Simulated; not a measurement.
Runs of the program on Cu3O2. The structure is tetragonal, space group I4/mmm (No. 139). The conventional cell has a = 4.046 Å, b = 4.046 Å, c = 7.347 Å, α = 90.00°, β = 90.00°, γ = 90.00°. Cu (site symmetry 4/mmm) is surrounded by 4 O at 2.02 Å. Around Cu (site symmetry -4m2) lie 2 O at 1.84 Å. O (site symmetry mmm) has 4 Cu at 1.84 to 2.02 Å as nearest neighbours. The cell comes from a database or a generator and needn't be the stable form of this composition.

```csv
level,cutoff (eV),gap on the mesh (eV),pressure (GPa)
LDA,420,none,-11.8
r2SCAN,500,none,-4.6
BLYP,420,none,6.4
RPBE,420,none,(b)
revPBE,420,none,(a)
PBEsol,420,none,-6.2
PBE,420,none,0.7
```

Alike in all rows: task projected density of states; potentials or basis built-in PAW; no spin polarisation; cell as given; k mesh 9 × 9 × 9; smearing fermi-dirac 0.05 eV.

Problem. Fill in the values left out.

Solution. (a) 4.1; (b) 5.4.

Caveats: an odd number of electrons without spin polarisation forces a metal; a magnetic or distorted state may lie lower; the run has no spin polarisation; semilocal functionals often make such compounds metallic where correlation or magnetic order opens a gap, which also shifts bond lengths; the density of states is complete only up to the lowest level of the last band computed; the PAW data sets come from PBE, with cores solved anew for the run's functional, which leaves a small shift of forces and pressure (some runs).

A gap of «none» marks a metal or a gap under the smearing width.

Run times: 7 timed runs behind this (inputs of 5 atoms) took 22 to 50 s of wall time each (median 23 s), on 2 threads of Arm Neoverse V1. Launch command: `dft run input.yaml --threads 2 --pin off --max-ram 5632MiB --backend cpu --events-out ev --progress --plain --runs-dir out`. The hosts were shared, and the program was a development build.
